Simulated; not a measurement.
# CH₄Cl₂OSi: reading failed and doubtful runs

3 inputs were typed for CH₄Cl₂OSi. Each is run as it stands; the log then has to tell whether the result can be used.

The runs use an electronic-structure code, Gaussian basis; the settings change from run to run.

## (1) The geometry

The structure was relaxed beforehand with PBE0-D4 in a triple-zeta def2 set.

9 atoms, charge 0, spin multiplicity 1.

Atoms are counted from 1 here; the program's logs count them from 0.

Bond lengths: C1–Si2 1.837 Å, C1–H6 1.091 Å, C1–H7 1.092 Å, C1–H8 1.092 Å, Si2–O3 1.626 Å, Si2–Cl4 2.051 Å, Si2–Cl5 2.051 Å, O3–H9 0.959 Å. Angles: Si2–C1–H6 110.5°, Si2–C1–H7 109.9°, Si2–C1–H8 109.9°, H6–C1–H7 108.8°, H6–C1–H8 108.8°, H7–C1–H8 108.8°, C1–Si2–O3 108.7°, C1–Si2–Cl4 110.9°, C1–Si2–Cl5 110.9°, O3–Si2–Cl4 110.0°, O3–Si2–Cl5 110.0°, Cl4–Si2–Cl5 106.4°, Si2–O3–H9 118.7°.

Geometry (Å):

```
C    -1.21804    0.37238    0.07345
Si    0.51463   -0.15408   -0.23670
O     1.24051   -0.42224    1.19339
Cl    0.56985   -1.85627   -1.38036
Cl    1.54008    1.28084   -1.28452
H    -1.73411    0.56152   -0.86900
H    -1.22801    1.28685    0.67009
H    -1.75277   -0.40921    0.61707
H     2.15637   -0.70617    1.19949
```

## (2) Try 1

in.yaml

```yaml
crystal:
  periodic: [false, false, false]
  atoms:
    - {symbol: C, position_ang: [-1.218041, 0.372375, 0.073448]}
    - {symbol: Si, position_ang: [0.514635, -0.154083, -0.236698]}
    - {symbol: O, position_ang: [1.240507, -0.422241, 1.193390]}
    - {symbol: Cl, position_ang: [0.569850, -1.856275, -1.380361]}
    - {symbol: Cl, position_ang: [1.540075, 1.280836, -1.284523]}
    - {symbol: H, position_ang: [-1.734114, 0.561518, -0.869002]}
    - {symbol: H, position_ang: [-1.228010, 1.286851, 0.670090]}
    - {symbol: H, position_ang: [-1.752772, -0.409215, 0.617067]}
    - {symbol: H, position_ang: [2.156369, -0.706167, 1.199491]}
basis:
  gaussian: {orbitals: "6-31G*", final_grid: {core_spheres: 1, valence_spheres: 1, degree: 3}}
hamiltonian: {xc: {name: wB97M-V}}
```

Started as:

```sh
> dft run in.yaml --threads 4 --pin off --events-out ev --progress --plain --max-ram 10444MiB
```

Standard output, cut to the lines that bear on the results:

```text
Functional definition: wB97M-V
  name "wB97M-V"
  cite "Mardirossian & Head-Gordon, J. Chem. Phys. 144, 214110 (2016) doi:10.1063/1.4952647"
  cite "Becke, J. Chem. Phys. 107, 8554 (1997) doi:10.1063/1.475007"
  cite "Vydrov & Van Voorhis, J. Chem. Phys. 133, 244103 (2010) doi:10.1063/1.3521275"
  # Of w^i u^j: cxij and so on, Table III.
[...]
  gx(w, u) = 1 - cx + cx01*u + cx10*w
  gss(w, u) = css00 + css04*u^4 + css10*w + css20*w^2 + css43*w^4*u^3
  gos(w, u) = cos00 + cos10*w + (cos20 + cos21*u)*w^2 + (cos60 + cos61*u)*w^6
[...]
      + integral(e_c_pw_mod_opposite_spin*gos(b97_w_opposite, b97_u_opposite)) + vv10(b, c)
888 factors; integrals over basis functions are off by at most 9.4e-4 eV
246 factors; integrals over basis functions are off by at most 3.8e-6 eV
[...]
mean field -36054.81851282 eV, -1324.9901415122 hartree, gradient 2.9e-5 eV, S^2 0.000000; 0 other end points of the search recorded, 0 dependent functions left out
reference -36054.81855294 eV, -1324.9901429867 hartree; 33, 33 occupied and 62, 62 virtual orbitals, 888 factors
Total energy: -36054.81855294 eV, -1324.9901429867 hartree
```

Wall time 4.6 s (4 threads of Arm Neoverse V1, shared host).

Diagnosis: It ended without an error, which proves nothing about the input. The integration grid is far too coarse. Its energy carries the error of the grid. Fix: drop final_grid and take the default grid.

## (3) Try 2

in.yaml

```yaml
crystal:
  periodic: [false, false, false]
  atoms:
    - {symbol: C, position_ang: [-1.134407, 0.420093, 0.095387]}
    - {symbol: Si, position_ang: [0.492746, -0.159661, -0.130740]}
    - {symbol: O, position_ang: [1.185492, -0.327418, 1.340123]}
    - {symbol: Cl, position_ang: [0.475444, -1.770173, -1.317695]}
    - {symbol: Cl, position_ang: [1.646557, 1.434641, -1.295261]}
    - {symbol: H, position_ang: [-1.896123, 0.449743, -0.951687]}
    - {symbol: H, position_ang: [-1.048571, 1.064932, 0.681700]}
    - {symbol: H, position_ang: [-1.876383, -0.443393, 0.568666]}
    - {symbol: H, position_ang: [2.048855, -0.750250, 1.234063]}
basis:
  gaussian: {orbitals: pcseg-2, final_grid: {core_spheres: 8, valence_spheres: 7, degree: 23}}
magnetization: {spin_polarized: true, initial_magnetization: 2}
hamiltonian: {xc: {name: SVWN5}}
relax: {f_tol: 0.001, max_steps: 3}
output: {forces: true}
```

Launched as before.

Standard output:

```text
Functional definition: SVWN5
  name "SVWN5"
  cite "Dirac, Proc. Camb. Phil. Soc. 26, 376 (1930) doi:10.1017/S0305004100016108"
  cite "Slater, Phys. Rev. 81, 385 (1951) doi:10.1103/PhysRev.81.385"
  cite "Vosko, Wilk & Nusair, Can. J. Phys. 58, 1200 (1980) doi:10.1139/p80-159"
  exchange = slater_x
  correlation = vwn5_c
1320 factors; their error is unknown
mean field evaluation 1: about -35911.8531 eV, gradient 7.2e1 eV
mean field evaluation 2: about -35786.7013 eV, gradient 1.6e2 eV
mean field evaluation 4: about -35920.2979 eV, gradient 5.0e1 eV
mean field evaluation 8: about -35934.1896 eV, gradient 9.7e0 eV
mean field evaluation 16: about -35934.6991 eV, gradient 3.2e0 eV
mean field evaluation 32: about -35934.7294 eV, gradient 7.8e-5 eV
mean field evaluation 64: about -35934.7182 eV, gradient 7.3e-1 eV
mean field evaluation 96: about -35932.6326 eV, gradient 3.1e0 eV
mean field evaluation 128: about -35934.5891 eV, gradient 2.6e0 eV
mean field -35934.72939396 eV, -1320.5769477936 hartree, gradient 1.9e-6 eV, S^2 2.001461; 10 other end points of the search recorded, 0 dependent functions left out
the calculation of the forces begins
reference -35934.72943238 eV, -1320.5769492055 hartree; 34, 32 occupied and 184, 186 virtual orbitals, 1320 factors
relax step   1: F+E_penalty+E_count = -35934.72939396 eV  Δ(F+E_penalty+E_count) = +0.000e0 eV  max|allowed force component| = 1.265e1 eV/Å  Δτ_max = 0.0000 Å  (450 SCF iters, accepted)
these checks for a lower state are left out or cut short: starts, cluster_reference, orbital_swaps, neighbouring_geometries, increment
1320 factors; their error is unknown
mean field -35937.50069745 eV, -1320.6787913186 hartree, gradient 2.4e-6 eV, S^2 2.001574; 0 other end points of the search recorded, 0 dependent functions left out
the calculation of the forces begins
reference -35937.50073700 eV, -1320.6787927718 hartree; 34, 32 occupied and 184, 186 virtual orbitals, 1320 factors
relax step   2: F+E_penalty+E_count = -35937.50069745 eV  Δ(F+E_penalty+E_count) = -2.771e0 eV  max|allowed force component| = 2.748e0 eV/Å  Δτ_max = 0.1948 Å  (100 SCF iters, accepted)
these checks for a lower state are left out or cut short: starts, cluster_reference, orbital_swaps, neighbouring_geometries, increment
1320 factors; their error is unknown
mean field evaluation 160: about -35938.0301 eV, gradient 7.8e-4 eV
mean field -35938.03014266 eV, -1320.6982480710 hartree, gradient 2.5e-6 eV, S^2 2.001652; 0 other end points of the search recorded, 0 dependent functions left out
the calculation of the forces begins
reference -35938.03018261 eV, -1320.6982495390 hartree; 34, 32 occupied and 184, 186 virtual orbitals, 1320 factors
relax step   3: F+E_penalty+E_count = -35938.03014266 eV  Δ(F+E_penalty+E_count) = -5.294e-1 eV  max|allowed force component| = 7.044e-1 eV/Å  Δτ_max = 0.1949 Å  (89 SCF iters, accepted)
Error: geometry relaxation did not converge after 3 steps: max|allowed force component| = 7.04e-1 eV/Å (threshold 1.0e-3). Raise `relax.max_steps` over both its present limit and 3, loosen `relax.f_tol`, or start from a geometry closer to equilibrium. Where this run's directory can be resumed (`checkpoint.write`), a resume goes on for up to `relax.max_steps` more
```

It took 18 s on 4 threads of Arm Neoverse V1, shared host; peak memory 0.72 GiB.

**Diagnosis.** The run did not converge. The relaxation is allowed too few steps for its threshold. The start was also shaken off the relaxed geometry, so there is far to go. It also asks for charge 0 and multiplicity 3, another species or state than the molecule above. Its coordinates are also moved off the relaxed structure (shortest distance 0.88 Å, against 0.96 Å), and have to be restored too. To mend it, raise relax.max_steps, and set charge and spin to those of the species named.

## (4) Try 3

in.yaml

```yaml
crystal:
  periodic: [false, false, false]
  atoms:
    - {symbol: C, position_ang: [-1.218041, 0.372375, 0.073448]}
    - {symbol: Si, position_ang: [0.514635, -0.154083, -0.236698]}
    - {symbol: O, position_ang: [1.240507, -0.422241, 1.193390]}
    - {symbol: Cl, position_ang: [0.569850, -1.856275, -1.380361]}
    - {symbol: Cl, position_ang: [1.540075, 1.280836, -1.284523]}
    - {symbol: H, position_ang: [-1.734114, 0.561518, -0.869002]}
    - {symbol: H, position_ang: [-1.228010, 1.286851, 0.670090]}
    - {symbol: H, position_ang: [-1.752772, -0.409215, 0.617067]}
    - {symbol: H, position_ang: [2.156369, -0.706167, 1.199491]}
basis:
  gaussian: {orbitals: 6-31G}
magnetization: {spin_polarized: true, initial_magnetization: 1}
hamiltonian: {xc: {name: wPBEh}}
output: {forces: true}
```

The command is unchanged.

Standard output:

```text
Error: a molecule whose nuclei and cores have a total charge of 66 cannot have a net charge of 0 together with 1 unpaired electrons
```

Wall time 0.05 s (4 threads of Arm Neoverse V1, shared host).

Diagnosis: Refused before any calculation. The number of unpaired electrons doesn't fit the electron count. Fix: make charge and initial_magnetization agree: an even electron count takes an even number of unpaired electrons.

## (5) How the tries ended

```csv
try,level,ended,cause,time
1,wB97M-V/6-31G*,converged,the integration grid is far too coarse,4.6 s
2,SVWN5/pcseg-2,not converged,the relaxation is allowed too few steps for its threshold,18 s
3,wPBEh/6-31G,refused,the number of unpaired electrons doesn't fit the electron count,0.05 s
```

1 converged, 1 not converged, 1 refused. A refusal costs next to no computing time. The dangerous case is the input that converges on a wrong geometry, charge, spin, basis or grid: often only a look at the input shows it.
